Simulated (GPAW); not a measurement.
The system is SbAs.

```
CELL_PARAMETERS angstrom
2.03271 1.17359 3.71659
-2.03271 1.17359 3.71659
0.00000 -2.34718 3.71659
ATOMIC_POSITIONS crystal
Sb 0.77090 0.77090 0.77090
As 0.22910 0.22910 0.22910
```

The cell is a database's computed one.

- Program: GPAW 26.7.0
- Task: relaxation of cell and atoms
- Functional: revPBE
- Potentials or basis: the program's PAW data sets (release 1.2.1) made for this functional
- Cutoff: 600 eV
- Basis: pw
- k mesh: 8 × 8 × 8
- Occupations: fermi-dirac, width 0.05 eV
- Spin: no spin polarisation

At the start: pressure 2.1 GPa; volume 26.60 Å³/atom.

**Question.** How do energy, volume and symmetry change on relaxing?

**Answer.** Over 6 steps the energy falls by 5.8 meV/atom and the volume is 27.49 Å³/atom (+3.4 %); space group R3m (No. 160, to 0.05 Å).

The path:
| step | energy change (eV) | largest force (eV/Å) | pressure (GPa) | volume (Å³) |
| --- | --- | --- | --- | --- |
| 1 | 0.0000 | 0.1869 | 2.05 | 53.20 |
| 2 | -0.0053 | 0.1089 | 1.48 | 53.59 |
| 3 | -0.0109 | 0.0607 | 0.18 | 54.58 |
| 4 | -0.0111 | 0.0622 | 0.10 | 54.68 |
| 5 | -0.0116 | 0.0380 | -0.07 | 54.95 |
| 6 | -0.0117 | 0.0145 | -0.04 | 54.98 |

Final structure:
```yaml
crystal:
  lattice:
    - [2.05899, 1.18876, 3.74406]
    - [-2.05899, 1.18876, 3.74406]
    - [0.00000, -2.37752, 3.74406]
  atoms:
    - { symbol: Sb, position: [0.77077, 0.77077, 0.77077] }
    - { symbol: As, position: [0.22923, 0.22923, 0.22923] }
```

Caveat: the real-space grid changes only in steps as the cell moves.

Timing: the revPBE cell relaxation behind this (2 atoms in its input) took 4.7 min of wall time on one thread of Arm Neoverse V1. The host was shared, so the time is rough.
